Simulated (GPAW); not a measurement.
# HfB (Fm-3m) in GPAW: notebook

One crystal, HfB, is run at these levels: PBE+U, PBE; tasks: single point.

Everything below comes from runs of GPAW 26.7.0. Logs are shortened: lines on timing, memory, paths and dates and some standing lists are left out, and cuts for length are marked. The log counts tension as positive stress, the text compression.

## (1) The structure

The structure is cubic, space group Fm-3m (No. 225). Conventional cell: a = 4.620 Å, b = 4.620 Å, c = 4.620 Å, α = 90.00°, β = 90.00°, γ = 90.00°. Hf (site symmetry m-3m) is surrounded by 6 B at 2.31 Å. B (site symmetry m-3m) is surrounded by 6 Hf at 2.31 Å.

## (2) Single point, PBE+U

Input file run.py:

```python
from ase import Atoms
from ase.dft.bandgap import bandgap
from ase.io import write
from ase.units import GPa
from gpaw import GPAW, PW

atoms = Atoms(['Hf', 'B'],
              cell=[[0.0, 2.31, 2.31],
                    [2.31, 0.0, 2.31],
                    [2.31, 2.31, 0.0]],
              scaled_positions=[[0.5, 0.5, 0.5],
                                [0.0, 0.0, 0.0]],
              pbc=True)

calc = GPAW(mode=PW(600),
            xc='PBE',
            kpts={'size': (8, 8, 8), 'gamma': True},
            occupations={'name': 'fermi-dirac', 'width': 0.05},
            setups={'Hf': ':d,3.0'},
            nbands=17,
            maxiter=120,
            txt='gpaw.txt')
atoms.calc = calc
energy = atoms.get_potential_energy()
forces = atoms.get_forces()
stress = atoms.get_stress()
calc.write('gs.gpw')
write('result.traj', atoms)
print(f'Energy: {energy:.6f} eV')
print('Forces (eV/A):')
print(forces.round(4))
print('Stress (GPa):', (stress / GPa).round(3))
print('Fermi level:', round(calc.get_fermi_level(), 4), 'eV')
print(f'Gap: {bandgap(calc)[0]:.4f} eV, direct: {bandgap(calc, direct=True)[0]:.4f} eV')
```

Potentials or basis: GPAW PAW data sets (gpaw-data 1.2.1), pw.

Command:

```sh
OMP_NUM_THREADS=1 python run.py
```

gpaw.txt:

```text
__  _  _
 | _ |_)|_||  |
 |__||  | ||/\| - 26.7.0

Input parameters:
  mode=PW(ecut=600.0),
  kpts=MonkhorstPack(size=(8, 8, 8), gamma=True),
  maxiter=120,
  nbands=17,
  occupations=Occupations(name='fermi-dirac', width=0.05),
  setups={'Hf': ':d,3.0'},
  xc=XC(name='PBE')

Diagonalizing LCAO Hamiltonian
Converting LCAO to pw mode

               Hf

       B

Atoms  # Å, Bohr magnetons
|   | symbol |        x |        y |        z |    initial magnetic moments |
|---|--------|----------|----------|----------|-----------------------------|
| 0 |     Hf | 2.310000 | 2.310000 | 2.310000 | ( 0.0000,  0.0000,  0.0000) |
| 1 |      B | 0.000000 | 0.000000 | 0.000000 | ( 0.0000,  0.0000,  0.0000) |

Unit cell  # Å
| periodic |        x |        y |        z |  lengths |    angles |
|----------|----------|----------|----------|----------|-----------|
|      yes | 0.000000 | 2.310000 | 2.310000 | 3.266833 | 60.000000 |
|      yes | 2.310000 | 0.000000 | 2.310000 | 3.266833 | 60.000000 |
|      yes | 2.310000 | 2.310000 | 0.000000 | 3.266833 | 60.000000 |

Number of symmetries: 48
Symmetry operations  # r_c * U_cc + t_c -> r_c
|    | kind |            matrix            |
|----|------|------------------------------|
|  0 |  σ   |  1, 0, 0,  1, 0,-1,  1,-1, 0 |
|  1 |  C2  |  1, 0, 0,  1,-1, 0,  1, 0,-1 |
|  2 |  E   |  1, 0, 0,  0, 1, 0,  0, 0, 1 |
|  3 |  σ   |  1, 0, 0,  0, 0, 1,  0, 1, 0 |
|  4 |  C4  |  1, 0,-1,  1, 0, 0,  1,-1, 0 |
|  5 |  S6  |  1, 0,-1,  1,-1, 0,  1, 0, 0 |
|  6 |  σ   |  1, 0,-1,  0, 1,-1,  0, 0,-1 |
|  7 |  C3  |  1, 0,-1,  0, 0,-1,  0, 1,-1 |
|  8 |  S6  |  1,-1, 0,  1, 0, 0,  1, 0,-1 |
|  9 |  C4  |  1,-1, 0,  1, 0,-1,  1, 0, 0 |
| 10 |  C3  |  1,-1, 0,  0,-1, 1,  0,-1, 0 |
| 11 |  σ   |  1,-1, 0,  0,-1, 0,  0,-1, 1 |
| 12 |  σ   |  0, 1, 0,  1, 0, 0,  0, 0, 1 |
| 13 |  C4  |  0, 1, 0,  0, 1,-1, -1, 1, 0 |
| 14 |  C3  |  0, 1, 0,  0, 0, 1,  1, 0, 0 |
| 15 |  S6  |  0, 1, 0, -1, 1, 0,  0, 1,-1 |
| 16 |  C2  |  0, 1,-1,  1, 0,-1,  0, 0,-1 |
| 17 |  σ   |  0, 1,-1,  0, 1, 0, -1, 1, 0 |
| 18 |  S4  |  0, 1,-1,  0, 0,-1,  1, 0,-1 |
| 19 |  C4  |  0, 1,-1, -1, 1, 0,  0, 1, 0 |
| 20 |  C3  |  0, 0, 1,  1, 0, 0,  0, 1, 0 |
| 21 |  σ   |  0, 0, 1,  0, 1, 0,  1, 0, 0 |
| 22 |  S6  |  0, 0, 1,  0,-1, 1, -1, 0, 1 |
| 23 |  C4  |  0, 0, 1, -1, 0, 1,  0,-1, 1 |
| 24 |  S4  |  0, 0,-1,  1, 0,-1,  0, 1,-1 |
| 25 |  C3  |  0, 0,-1,  0, 1,-1,  1, 0,-1 |
| 26 |  C2  |  0, 0,-1,  0,-1, 0, -1, 0, 0 |
| 27 |  S6  |  0, 0,-1, -1, 0, 0,  0,-1, 0 |
| 28 |  S4  |  0,-1, 1,  1,-1, 0,  0,-1, 0 |
| 29 |  C4  |  0,-1, 1,  0, 0, 1, -1, 0, 1 |
| 30 |  C2  |  0,-1, 1,  0,-1, 0,  1,-1, 0 |
| 31 |  σ   |  0,-1, 1, -1, 0, 1,  0, 0, 1 |
| 32 |  C3  |  0,-1, 0,  1,-1, 0,  0,-1, 1 |
| 33 |  S6  |  0,-1, 0,  0, 0,-1, -1, 0, 0 |
| 34 |  S4  |  0,-1, 0,  0,-1, 1,  1,-1, 0 |
| 35 |  C2  |  0,-1, 0, -1, 0, 0,  0, 0,-1 |
| 36 |  C2  | -1, 1, 0,  0, 1, 0,  0, 1,-1 |
| 37 |  S6  | -1, 1, 0,  0, 1,-1,  0, 1, 0 |
| 38 |  S4  | -1, 1, 0, -1, 0, 1, -1, 0, 0 |
| 39 |  C3  | -1, 1, 0, -1, 0, 0, -1, 0, 1 |
| 40 |  S6  | -1, 0, 1,  0, 0, 1,  0,-1, 1 |
| 41 |  C2  | -1, 0, 1,  0,-1, 1,  0, 0, 1 |
| 42 |  C3  | -1, 0, 1, -1, 1, 0, -1, 0, 0 |
| 43 |  S4  | -1, 0, 1, -1, 0, 0, -1, 1, 0 |
| 44 |  C2  | -1, 0, 0,  0, 0,-1,  0,-1, 0 |
| 45 |  i   | -1, 0, 0,  0,-1, 0,  0, 0,-1 |
| 46 |  σ   | -1, 0, 0, -1, 1, 0, -1, 0, 1 |
| 47 |  C2  | -1, 0, 0, -1, 0, 1, -1, 1, 0 |

BZ-sampling:
  Number of BZ points: 512
  Number of IBZ points: 29

  Monkhorst-Pack size: [8, 8, 8]
  Monkhorst-Pack shift: [0.0625, 0.0625, 0.0625]

K-points  # in reciprocal-cell coordinates
|     |                                coordinates |     weight |
|-----|--------------------------------------------|------------|
|   0 | (  0.00000000,   0.00000000,   0.00000000) | 0.00195312 |
|   1 | (  0.12500000,   0.12500000,   0.00000000) | 0.01171875 |
|   2 | (  0.12500000,   0.12500000,   0.12500000) | 0.01562500 |
|   3 | (  0.25000000,   0.12500000,   0.12500000) | 0.02343750 |
|   4 | (  0.25000000,   0.25000000,   0.00000000) | 0.01171875 |
|   5 | (  0.25000000,   0.25000000,   0.12500000) | 0.04687500 |
|   6 | (  0.25000000,   0.25000000,   0.25000000) | 0.01562500 |
|   7 | (  0.37500000,   0.25000000,  -0.37500000) | 0.04687500 |
|   8 | (  0.37500000,   0.25000000,   0.12500000) | 0.04687500 |
|   9 | (  0.37500000,   0.25000000,   0.25000000) | 0.04687500 |
| ... |                                            |            |
|  28 | (  0.50000000,   0.50000000,   0.50000000) | 0.00781250 |

Plane wave coefficients: 869
Cutoff: 600.0 eV

Spin-components: 1 (collinear spins)
Bands:           17
Projectors:      11
Spin-degeneracy: 2
Datatype:        complex128

Parallelization:
  kpt:    1
  domain: 1
  band:   1

Density:
  Valence electrons: 15.0
  Components: 1
  Grid points: [20 20 20]
  Charge: 0.0  # |e|

Potential:
  Grid points: [20 20 20]

species:
  Hf:
    name:    Hafnium
    Z:       72.0
    valence: 12
    core:    60
    charge:  0.0  # [|e|]
    Hubbard: {U: 3.0,  # eV
              l: 2,
              scale: True}
    compensation charges:
      type: gauss
      rc: 0.41  # [Å]
      lmax: 2
    cutoffs:
      filter: 2.36  # [Å]
      core: 4.02  # [Å]
    projectors
    | kind |    occ | energy [eV] | rcut [Å] |
    |------|--------|-------------|----------|
    |   5s |  2.000 |     -66.831 |    1.397 |
    |   6s |  2.000 |      -5.097 |    1.397 |
    |   5p |  6.000 |     -35.599 |    1.307 |
    |   6p |  0.000 |      -1.401 |    1.307 |
    |   5d |  2.000 |      -2.699 |    1.334 |
    |    d |        |      24.513 |    1.334 |

    Using partial waves for Hf as LCAO basis

  B:
    name:    Boron
    Z:       5.0
    valence: 3
    core:    2
    charge:  0.0  # [|e|]
    compensation charges:
      type: gauss
      rc: 0.20  # [Å]
      lmax: 2
    cutoffs:
      filter: 1.14  # [Å]
      core: 1.38  # [Å]
    projectors
    | kind |    occ | energy [eV] | rcut [Å] |
    |------|--------|-------------|----------|
    |   2s |  2.000 |      -9.443 |    0.635 |
    |   2p |  1.000 |      -3.606 |    0.635 |
    |    s |        |      17.768 |    0.635 |
    |    p |        |      23.605 |    0.635 |
    |    d |        |       0.000 |    0.635 |

    Using partial waves for B as LCAO basis

Reference energy: -410555.604843  # eV

eigensolver:
  PPCG
  Converge bands: occupied
  niter=2

density mixing:
  MSR1-Mixer
  Pratt-step length: 0.05
  Maximum mixing coefficient: 0.75
  Old densities: 10
  SVD Regularization: 0.005
  Good broyden scale: 1.0
  Trust region scale: 1.0
  Backstep threshold: 4.0
  History deletion threshold: 6.0
  Fourier metric: weight=20.0, sigma=0.015

occupation numbers:
  Fermi-Dirac:
    width: 0.0500  # eV

poisson solver:
  ecut: 4800.0  # eV

xc functional:
  name: PBE with 2 nearest neighbor stencil

convergence criteria:
- Maximum [total energy] change in last 3 cyles: 0.0005 eV / valence electron
- Maximum integral of absolute [dens]ity change: 0.0001 electrons / valence electron
- Maximum integral of absolute [eigenst]ate change: 4e-08 eV^2 / valence electron
maximum number of iterations: 120

SCF iterations
|iter     | |      energy | eigst |  dens |
|---------|-|-------------|-------|-------|
|iter:   1| |  -13.129585 | -0.31 |       |
|iter:   2| |  -12.836157 | -2.54 | -0.89 |
|iter:   3| |  -11.888871 | -1.47 | -0.94 |
|iter:   4| |  -11.938219 | -3.23 | -1.74 |
|iter:   5| |  -11.962415 | -3.29 | -2.02 |
|iter:   6| |  -11.962763 | -5.00 | -2.89 |
|iter:   7| |  -11.962866c| -5.77 | -3.35 |
|iter:   8| |  -11.962868c| -7.60c| -4.42c|

Converged in 8 steps
Energy contributions relative to reference atoms: (reference = -410555.604843)

Energy contributions:
  Kinetic:          38.263110
  Coulomb:         -33.871419
  Zero:             -0.423000
  External:          0.000000
  Xc:              -15.926651
  Entropy:          -0.009815
  Spinorbit:         0.000000
  ----------------------------
  Free energy:     -11.967775
  Extrapolated:    -11.962868

dipole moment: (-7.105529, -7.105529, -7.105529)  # |e|*Ang

Fermi level: 10.882
Eigenvalues  # (at kpt = [0.000, 0.000, 0.000])
| band index |      eig [eV] | occ [0-2] |
|------------|---------------|-----------|
|          0 |       -49.514 |     2.000 |
|          1 |       -18.201 |     2.000 |
|          2 |       -18.201 |     2.000 |
|          3 |       -18.201 |     2.000 |
|          4 |         0.981 |     2.000 |
|          5 |        13.604 |     0.000 |
|          6 |        13.604 |     0.000 |
|          7 |        13.604 |     0.000 |
|          8 |        14.659 |     0.000 |
|          9 |        14.659 |     0.000 |
|         10 |        14.659 |     0.000 |
|         11 |        15.062 |     0.000 |
|         12 |        15.062 |     0.000 |
|        ... |               |           |
|         16 |        36.576 |     0.000 |

No gap
No difference between direct/indirect transitions

Forces  # eV/Ang
|        x |        y |       z |
|----------|----------|---------|
|  0.00000 | -0.00000 | 0.00000 |  # Hf   0
| -0.00000 |  0.00000 | 0.00000 |  # B    1

Stress tensor  # eV/Ang^3
|         x |         y |         z |
|-----------|-----------|-----------|
| -0.269915 |  0.000000 |  0.000000 |
|  0.000000 | -0.269915 | -0.000000 |
|  0.000000 | -0.000000 | -0.269915 |

# Writing to gs.gpw (mode='')
```

Wall time 9.6 s (1 thread of Intel Xeon Platinum 8259CL at 2.50GHz (Skylake/Cascade Lake), shared host); peak memory 0.15 GiB.

Results:

* Free energy: -11.9678 eV
* Pressure: 43.2 GPa
* Band gap on the k mesh: none (metal or under the smearing width)

Levels at points of the mesh, in eV from the Fermi level:
```
           k point  band 4  band 5  band 6  band 7  band 8  band 9  band 10  band 11  band 12  band 13
(0.00, 0.00, 0.00)  -29.08   -9.90    2.72    2.72    2.72    3.78     3.78     3.78     4.18     4.18
(0.50, 0.50, 0.00)  -29.33   -6.90   -1.31   -0.79    2.10    2.10     6.23     8.78     8.78     9.10
(0.50, 0.50, 0.50)  -29.16   -5.17   -4.38   -1.42   -1.42    7.23     7.23     8.03     8.13    13.65
```

Caveat: the cutoff is short for stress and forces, so pressures can be off by a GPa or more; the pressure on the cell as given is tens of GPa; U without spin polarisation on a metal has little footing; the U is typed as a test and isn't derived for this compound. Spin-orbit coupling is left out, which matters for the levels of Hf.

## (3) Single point, PBE

run.py: that of step 2 with these lines changed.

```diff
@@ -14,3 +14,3 @@
 
-calc = GPAW(mode=PW(600),
+calc = GPAW(mode=PW(550),
             xc='PBE',
@@ -18,3 +18,2 @@
             occupations={'name': 'fermi-dirac', 'width': 0.05},
-            setups={'Hf': ':d,3.0'},
             nbands=17,
```

Potentials or basis: GPAW PAW data sets (gpaw-data 1.2.1), pw.

Command:

```sh
OMP_NUM_THREADS=1 python run.py
```

gpaw.txt:

```text
__  _  _
 | _ |_)|_||  |
 |__||  | ||/\| - 26.7.0

Input parameters:
  mode=PW(ecut=550.0),
  kpts=MonkhorstPack(size=(8, 8, 8), gamma=True),
  maxiter=120,
  nbands=17,
  occupations=Occupations(name='fermi-dirac', width=0.05),
  xc=XC(name='PBE')

Diagonalizing LCAO Hamiltonian
Converting LCAO to pw mode

               Hf

       B

Atoms  # Å, Bohr magnetons
|   | symbol |        x |        y |        z |    initial magnetic moments |
|---|--------|----------|----------|----------|-----------------------------|
| 0 |     Hf | 2.310000 | 2.310000 | 2.310000 | ( 0.0000,  0.0000,  0.0000) |
| 1 |      B | 0.000000 | 0.000000 | 0.000000 | ( 0.0000,  0.0000,  0.0000) |

Unit cell  # Å
| periodic |        x |        y |        z |  lengths |    angles |
|----------|----------|----------|----------|----------|-----------|
|      yes | 0.000000 | 2.310000 | 2.310000 | 3.266833 | 60.000000 |
|      yes | 2.310000 | 0.000000 | 2.310000 | 3.266833 | 60.000000 |
|      yes | 2.310000 | 2.310000 | 0.000000 | 3.266833 | 60.000000 |

[... 201 lines left out ...]
  Coulomb:         -32.932260
  Zero:             -0.472939
  External:          0.000000
  Xc:              -18.681871
  Entropy:          -0.010967
  Spinorbit:         0.000000
  ----------------------------
  Free energy:     -14.681525
  Extrapolated:    -14.676041

dipole moment: (-7.108553, -7.108553, -7.108553)  # |e|*Ang

Fermi level: 10.490
Eigenvalues  # (at kpt = [0.000, 0.000, 0.000])
| band index |      eig [eV] | occ [0-2] |
|------------|---------------|-----------|
|          0 |       -49.187 |     2.000 |
|          1 |       -17.913 |     2.000 |
|          2 |       -17.913 |     2.000 |
|          3 |       -17.913 |     2.000 |
|          4 |         0.889 |     2.000 |
|          5 |        12.621 |     0.000 |
|          6 |        12.621 |     0.000 |
|          7 |        12.621 |     0.000 |
|          8 |        14.429 |     0.000 |
|          9 |        14.429 |     0.000 |
|         10 |        14.429 |     0.000 |
|         11 |        14.660 |     0.000 |
|         12 |        14.660 |     0.000 |
|        ... |               |           |
|         16 |        35.906 |     0.000 |

No gap
No difference between direct/indirect transitions

Forces  # eV/Ang
|        x |       y |       z |
|----------|---------|---------|
|  0.00000 | 0.00000 | 0.00000 |  # Hf   0
| -0.00000 | 0.00000 | 0.00000 |  # B    1

Stress tensor  # eV/Ang^3
|         x |         y |         z |
|-----------|-----------|-----------|
| -0.201359 |  0.000000 |  0.000000 |
|  0.000000 | -0.201359 | -0.000000 |
|  0.000000 | -0.000000 | -0.201359 |

# Writing to gs.gpw (mode='')
```

It took 4.3 s on 1 thread of AMD EPYC 9R45 (Zen 5), shared host; peak memory 0.14 GiB.

These settings aren't checked as converged: the numbers below hold their error.

What came out:

```
Free energy            : -14.6815 eV
Pressure               : 32.3 GPa
Band gap on the k mesh : none (metal or under the smearing width)
```

Caveat: the cutoff is short for stress and forces, so pressures can be off by a GPa or more; the pressure on the cell as given is tens of GPa.

## (4) Single point, PBE

run.py: that of step 3 with these lines changed.

```diff
@@ -1,4 +1,3 @@
-from ase import Atoms
 from ase.dft.bandgap import bandgap
-from ase.io import write
+from ase.io import read, write
 from ase.units import GPa
@@ -6,11 +5,5 @@
 
-atoms = Atoms(['Hf', 'B'],
-              cell=[[0.0, 2.31, 2.31],
-                    [2.31, 0.0, 2.31],
-                    [2.31, 2.31, 0.0]],
-              scaled_positions=[[0.5, 0.5, 0.5],
-                                [0.0, 0.0, 0.0]],
-              pbc=True)
+atoms = read('HfB.cif')
 
-calc = GPAW(mode=PW(550),
+calc = GPAW(mode=PW(600),
             xc='PBE',
```

Input file HfB.cif:

```cif
data_HfB
_cell_length_a 3.26683333
_cell_length_b 3.26683333
_cell_length_c 3.26683333
_cell_angle_alpha 60.00000000
_cell_angle_beta 60.00000000
_cell_angle_gamma 60.00000000
_space_group_name_H-M_alt 'P1'
_space_group_name_Hall 'P 1'
_space_group_IT_number 1
loop_
_space_group_symop_operation_xyz
'x,y,z'
loop_
_atom_site_label
_atom_site_type_symbol
_atom_site_symmetry_multiplicity
_atom_site_Wyckoff_symbol
_atom_site_fract_x
_atom_site_fract_y
_atom_site_fract_z
_atom_site_occupancy
Hf1 Hf 1 a 0.5000000000 0.5000000000 0.5000000000 1
B1 B 1 a 0.0000000000 0.0000000000 0.0000000000 1
```

Command:

```sh
OMP_NUM_THREADS=1 python run.py
```

Run time: 4.9 s. Hardware: 1 thread of AMD EPYC 9R45 (Zen 5), shared host; peak memory 0.15 GiB.

It converged, with:

- Free energy: -14.6833 eV
- Pressure: 32.2 GPa
- Band gap on the k mesh: none (metal or under the smearing width)

Levels at points of the mesh, in eV from the Fermi level:
```csv
k point,band 5,band 6,band 7,band 8,band 9,band 10,band 11,band 12
"(0.00, 0.00, 0.00)",-9.60,2.13,2.13,2.13,3.94,3.94,3.94,4.17
"(0.50, 0.50, 0.00)",-6.78,-1.17,-1.00,2.32,2.32,6.19,7.82,7.82
"(0.50, 0.50, 0.50)",-5.06,-4.13,-1.43,-1.43,6.46,6.46,7.53,8.47
```

Caveat: the cutoff is short for stress and forces, so pressures can be off by a GPa or more; the pressure on the cell as given is tens of GPa. Spin-orbit coupling is left out, which matters for the levels of Hf.
